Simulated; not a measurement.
# H₄O₂SSi: a spread of methods and bases, part 2 of 2

Gaussian basis; the settings change from run to run.

### Step 7. BHLYP/6-31++G**

in.yaml reads:

```yaml
crystal:
  periodic: [false, false, false]
  atoms:
    - {symbol: O, position_ang: [-0.649801, 1.054808, -0.785309]}
    - {symbol: Si, position_ang: [0.268249, 0.303393, 0.349024]}
    - {symbol: O, position_ang: [1.670166, -0.083003, -0.386045]}
    - {symbol: S, position_ang: [-0.807746, -1.342900, 1.184753]}
    - {symbol: H, position_ang: [-1.591248, 1.101813, -0.610442]}
    - {symbol: H, position_ang: [0.608759, 1.144187, 1.513201]}
    - {symbol: H, position_ang: [1.635566, -0.308219, -1.317319]}
    - {symbol: H, position_ang: [-1.041747, -1.927276, -0.003562]}
basis:
  gaussian: {orbitals: "6-31++G**"}
hamiltonian: {xc: {name: BHLYP}}
output: {forces: true}
```

Command:

```
> dft run in.yaml --threads 2 --pin off --events-out ev --progress --plain --max-ram 4352MiB
```

What it wrote:

```text
Functional definition: BHLYP
  name "BHLYP"
  cite "Becke, J. Chem. Phys. 98, 1372 (1993) doi:10.1063/1.464304"
  cite "Becke, Phys. Rev. A 38, 3098 (1988) doi:10.1103/PhysRevA.38.3098"
  cite "Lee, Yang & Parr, Phys. Rev. B 37, 785 (1988) doi:10.1103/PhysRevB.37.785"
  parameter a = 0.5
  exchange = (1 - a)*b88_x + a*exact_x
  correlation = lyp_c
941 factors; integrals over basis functions are off by at most 1.3e-3 eV
mean field evaluation 1: about -22865.7449 eV, gradient 6.3e1 eV
mean field evaluation 2: about -22862.8397 eV, gradient 7.5e1 eV
mean field evaluation 4: about -22872.5106 eV, gradient 1.4e0 eV
mean field evaluation 8: about -22872.8656 eV, gradient 1.9e-1 eV
mean field evaluation 16: about -22872.8658 eV, gradient 1.8e-5 eV
mean field -22872.86577520 eV, -840.5623134533 hartree, gradient 2.0e-5 eV, S^2 0.000000; 0 other end points of the search recorded, 0 dependent functions left out
the calculation of the forces begins
reference -22872.86599714 eV, -840.5623216094 hartree; 25, 25 occupied and 83, 83 virtual orbitals, 941 factors
Total energy: -22872.86599714 eV, -840.5623216094 hartree
Atom 0 at    -0.649801     1.054808    -0.785309 Å, force    -0.476307    -0.023375     0.027265 eV/Å
Atom 1 at     0.268249     0.303393     0.349024 Å, force     0.213436     0.308500     0.614382 eV/Å
Atom 2 at     1.670166    -0.083003    -0.386045 Å, force     0.030595    -0.179505    -0.469702 eV/Å
Atom 3 at    -0.807746    -1.342900     1.184753 Å, force    -0.049649    -0.113265    -0.297673 eV/Å
Atom 4 at    -1.591248     1.101813    -0.610442 Å, force     0.276402     0.067688    -0.155749 eV/Å
Atom 5 at     0.608759     1.144187     1.513201 Å, force    -0.085859    -0.132751    -0.217862 eV/Å
Atom 6 at     1.635566    -0.308219    -1.317319 Å, force     0.100224     0.072298     0.279829 eV/Å
Atom 7 at    -1.041747    -1.927276    -0.003562 Å, force    -0.008841     0.000410     0.219510 eV/Å
Dipole moment:    -0.318496    -0.026265    -0.327710 e Å
```

Run time: 2.7 s. Hardware: 2 threads of Arm Neoverse V1, shared host.

Largest force 0.720 eV/Å, dipole 2.20 D.

### Step 8. B2PLYP/pcseg-2

Set apart from the defaults: unrestricted orbitals, density fitting with cc-pVTZ-jkfit, the search for lower states set to off.

Edit in.yaml of step 7 so:

```diff
@@ -12,4 +12,5 @@
 basis:
-  gaussian: {orbitals: "6-31++G**"}
-hamiltonian: {xc: {name: BHLYP}}
-output: {forces: true}
+  gaussian: {orbitals: pcseg-2, fitting: {mean_field: cc-pVTZ-jkfit}}
+magnetization: {spin_polarized: true, initial_magnetization: 0}
+hamiltonian: {xc: {name: B2PLYP}}
+scf: {lower_state_search: off}
```

The command is unchanged.

What it wrote:

```text
Functional definition: B2PLYP
  name "B2PLYP"
  cite "Grimme, J. Chem. Phys. 124, 034108 (2006) doi:10.1063/1.2148954"
  cite "Becke, Phys. Rev. A 38, 3098 (1988) doi:10.1103/PhysRevA.38.3098"
  cite "Lee, Yang & Parr, Phys. Rev. B 37, 785 (1988) doi:10.1103/PhysRevB.37.785"
  parameter a = 0.53
  parameter c = 0.27
  exchange = (1 - a)*b88_x + a*exact_x
  correlation = (1 - c)*lyp_c + c*(mp2_os + mp2_ss)
these checks for a lower state are left out or cut short: stability, starts, cluster_reference, orbital_swaps, neighbouring_geometries, increment
520 factors; integrals over basis functions are off by at most 9.1e-1 eV
mean field evaluation 1: about -22856.0969 eV, gradient 4.4e1 eV
mean field evaluation 2: about -22856.0965 eV, gradient 4.4e1 eV
mean field evaluation 4: about -22862.3412 eV, gradient 2.7e0 eV
mean field evaluation 8: about -22862.3742 eV, gradient 9.5e-2 eV
mean field evaluation 16: about -22862.3742 eV, gradient 3.7e-6 eV
mean field -22862.37419783 eV, -840.1767550964 hartree, gradient 3.7e-6 eV, S^2 0.000000; 0 other end points of the search recorded, 0 dependent functions left out
12 core orbitals not correlated: weight in the atoms' cores, before any rotation towards them, 1.000 or more for the frozen orbitals, at most 0.000 for the correlated occupied ones
reference -22862.37436377 eV, -840.1767611946 hartree; 13, 13 occupied and 159, 159 virtual orbitals, 520 factors
second order -24.96035886 eV of doubles, -0.00000000 eV of singles
Total energy: -22869.11366066 eV, -840.4244257873 hartree
Checks for a lower state left out: stability, starts, cluster_reference, orbital_swaps, neighbouring_geometries, increment
```

It took 3.3 s on 2 threads of Arm Neoverse V1, shared host; peak memory 0.26 GiB.

⟨S²⟩ 0.000.

### Step 9. PBE0-DH/cc-pVDZ

Options: density fitting with cc-pVTZ-jkfit.

Edit in.yaml of step 8 so:

```diff
@@ -12,5 +12,4 @@
 basis:
-  gaussian: {orbitals: pcseg-2, fitting: {mean_field: cc-pVTZ-jkfit}}
-magnetization: {spin_polarized: true, initial_magnetization: 0}
-hamiltonian: {xc: {name: B2PLYP}}
-scf: {lower_state_search: off}
+  gaussian: {orbitals: cc-pVDZ, fitting: {mean_field: cc-pVTZ-jkfit}}
+hamiltonian: {xc: {name: PBE0-DH}}
+output: {forces: true}
```

Same command.

What it wrote:

```text
Functional definition: PBE0-DH
  name "PBE0-DH"
  cite "Brémond & Adamo, J. Chem. Phys. 135, 024106 (2011) doi:10.1063/1.3604569"
  cite "Perdew, Burke & Ernzerhof, Phys. Rev. Lett. 77, 3865 (1996) doi:10.1103/PhysRevLett.77.3865"
  parameter a = 1/2
  parameter c = 1/8
  exchange = (1 - a)*pbe_x + a*exact_x
  correlation = (1 - c)*pbe_c + c*(mp2_os + mp2_ss)
520 factors; integrals over basis functions are off by at most 1.1e-1 eV
mean field evaluation 1: about -22854.8776 eV, gradient 5.3e1 eV
mean field evaluation 2: about -22854.8770 eV, gradient 5.3e1 eV
mean field evaluation 4: about -22859.6808 eV, gradient 2.8e0 eV
mean field evaluation 8: about -22859.7014 eV, gradient 7.1e-2 eV
mean field evaluation 16: about -22859.7015 eV, gradient 7.2e-6 eV
mean field -22859.70145548 eV, -840.0785336267 hartree, gradient 7.2e-6 eV, S^2 0.000000; 0 other end points of the search recorded, 0 dependent functions left out
12 core orbitals not correlated: weight in the atoms' cores, before any rotation towards them, 1.000 or more for the frozen orbitals, at most 0.000 for the correlated occupied ones
reference -22859.70147108 eV, -840.0785342000 hartree; 13, 13 occupied and 59, 59 virtual orbitals, 520 factors
second order -20.27093413 eV of doubles, -0.00000000 eV of singles
the calculation of the forces begins
Total energy: -22862.23533785 eV, -840.1716520861 hartree
Atom 0 at    -0.649801     1.054808    -0.785309 Å, force    -0.562859     0.444427    -0.746770 eV/Å
Atom 1 at     0.268249     0.303393     0.349024 Å, force    -0.287875    -0.029084     0.993367 eV/Å
Atom 2 at     1.670166    -0.083003    -0.386045 Å, force     0.967578    -0.254258    -0.439543 eV/Å
Atom 3 at    -0.807746    -1.342900     1.184753 Å, force    -0.070576    -0.100103     0.192296 eV/Å
Atom 4 at    -1.591248     1.101813    -0.610442 Å, force    -0.007791    -0.001671     0.029228 eV/Å
Atom 5 at     0.608759     1.144187     1.513201 Å, force     0.040224     0.028005     0.094485 eV/Å
Atom 6 at     1.635566    -0.308219    -1.317319 Å, force    -0.042373    -0.006106     0.001672 eV/Å
Atom 7 at    -1.041747    -1.927276    -0.003562 Å, force    -0.036329    -0.081210    -0.124734 eV/Å
Dipole moment:    -0.289434    -0.020289    -0.371824 e Å
```

Run time: 3.5 s. Hardware: 2 threads of Arm Neoverse V1, shared host.

Largest force 1.093 eV/Å, dipole 2.27 D.

### Step 10. PBE0/ANO-RCC-VTZP

Set apart from the defaults: charge +1, multiplicity 2, atoms shaken by 0.03 Å, density fitting with cc-pVTZ-jkfit, D3(BJ) with three-body dispersion.

in.yaml reads:

```yaml
crystal:
  periodic: [false, false, false]
  atoms:
    - {symbol: O, position_ang: [-0.694051, 1.031117, -0.766838]}
    - {symbol: Si, position_ang: [0.284590, 0.329331, 0.322416]}
    - {symbol: O, position_ang: [1.652526, -0.132491, -0.358487]}
    - {symbol: S, position_ang: [-0.768400, -1.324173, 1.194735]}
    - {symbol: H, position_ang: [-1.563998, 1.063490, -0.609570]}
    - {symbol: H, position_ang: [0.623693, 1.181642, 1.514264]}
    - {symbol: H, position_ang: [1.656364, -0.323346, -1.277395]}
    - {symbol: H, position_ang: [-1.037299, -1.920646, 0.027962]}
basis:
  gaussian: {orbitals: ANO-RCC-VTZP, fitting: {mean_field: cc-pVTZ-jkfit}}
total_charge: 1
magnetization: {spin_polarized: true, initial_magnetization: 1}
hamiltonian: {xc: {name: PBE0}, dispersion: d3bjatm}
output: {forces: true}
```

The command is unchanged.

What it wrote:

```text
Functional definition: PBE0
  name "PBE0"
  cite "Adamo & Barone, J. Chem. Phys. 110, 6158 (1999) doi:10.1063/1.478522"
  cite "Perdew, Burke & Ernzerhof, Phys. Rev. Lett. 77, 3865 (1996) doi:10.1103/PhysRevLett.77.3865"
  parent pbe
  parameter a = 0.25
  parameter kappa = 0.804
  parameter beta = 0.06672455060314922
  exchange = (1 - a)*pbe_x(kappa = kappa, mu = beta*pi^2/3) + a*exact_x
  correlation = pbe_c(beta = beta)
520 factors; integrals over basis functions are off by at most 4.4e-1 eV
mean field evaluation 1: about -22888.2945 eV, gradient 7.4e1 eV
mean field evaluation 2: about -22735.2480 eV, gradient 1.7e2 eV
mean field evaluation 4: about -22905.9417 eV, gradient 9.4e0 eV
mean field evaluation 8: about -22906.3299 eV, gradient 1.3e-1 eV
mean field evaluation 16: about -22906.3285 eV, gradient 1.1e-3 eV
mean field -22906.32852545 eV, -841.7920468432 hartree, gradient 4.3e-5 eV, S^2 0.756041; 2 other end points of the search recorded, 0 dependent functions left out
the calculation of the forces begins
reference -22906.32856677 eV, -841.7920483615 hartree; 25, 24 occupied and 159, 160 virtual orbitals, 520 factors
Total energy: -22906.47951142 eV, -841.7975954752 hartree
Relativity: scalar
Atom 0 at    -0.694051     1.031117    -0.766838 Å, force     4.857198    -1.003111    -0.384784 eV/Å
Atom 1 at     0.284590     0.329331     0.322416 Å, force     1.155117     3.135278     0.063561 eV/Å
Atom 2 at     1.652526    -0.132491    -0.358487 Å, force     0.008492    -0.290566     1.021616 eV/Å
Atom 3 at    -0.768400    -1.324173     1.194735 Å, force    -0.638344    -1.163804     0.899933 eV/Å
Atom 4 at    -1.563998     1.063490    -0.609570 Å, force    -5.256062     0.608711     0.572851 eV/Å
Atom 5 at     0.623693     1.181642     1.514264 Å, force    -0.272208    -0.569587    -0.384076 eV/Å
Atom 6 at     1.656364    -0.323346    -1.277395 Å, force     0.253188    -0.368683    -1.356842 eV/Å
Atom 7 at    -1.037299    -1.920646     0.027962 Å, force    -0.107381    -0.348237    -0.432258 eV/Å
Dipole moment:    -0.606623    -0.571094     0.086968 e Å
```

Wall time 12 s (2 threads of Arm Neoverse V1, shared host); peak memory 0.43 GiB.

Largest force 5.322 eV/Å, ⟨S²⟩ 0.756.

### Step 11. All runs side by side

| level | charge | multiplicity | geometry | functions | energy (eV) | time |
| --- | --- | --- | --- | --- | --- | --- |
| BLYP/def2-TZVP | 0 | 1 | relaxed | 160 | -22877.780 | 1.8 s |
| B3LYP/def2-TZVPD | 0 | 1 | shaken | 205 | -22875.604 | 11 s |
| BHLYP/ANO-RCC-VTZP | 0 | 1 | scaled | 184 | -22917.673 | 86 s |
| wB97X/def2-SVPD | 0 | 1 | relaxed | 129 | -22865.861 | 7 s |
| LC-wPBE/cc-pVTZ-DK | 0 | 1 | shaken | 184 | -22916.062 | 2.9 s |
| BHLYP/6-31++G** | 0 | 1 | relaxed | 108 | -22872.866 | 2.7 s |
| B2PLYP/pcseg-2 | 0 | 1 | relaxed | 184 | -22869.114 | 3.3 s |
| PBE0-DH/cc-pVDZ | 0 | 1 | relaxed | 84 | -22862.235 | 3.5 s |
| PBE0/ANO-RCC-VTZP | 1 | 2 | shaken | 184 | -22906.480 | 12 s |

### Step 12. Results

This closing draws on all 2 parts.

```
                                         quantity                     value
                                             runs                         9
                                         quickest     BLYP/def2-TZVP, 1.8 s
                                          slowest  BHLYP/ANO-RCC-VTZP, 86 s
spread of total energies, same state and geometry                   15.5 eV
                  dipole, same state and geometry            1.99 to 2.27 D
```

**Reading.** BHLYP/ANO-RCC-VTZP took 48 times as long as BLYP/def2-TZVP. The jobs differ in tasks and options as well as level. At the PBE0-D4/def2-TZVP geometry and in the same state, runs without warnings or point charges leave forces up to 1.09 eV/Å (PBE0-DH/cc-pVDZ), against 20.1 eV/Å where the atoms were moved. At that geometry and state the dipole changes by 14 % between the lowest and highest value.
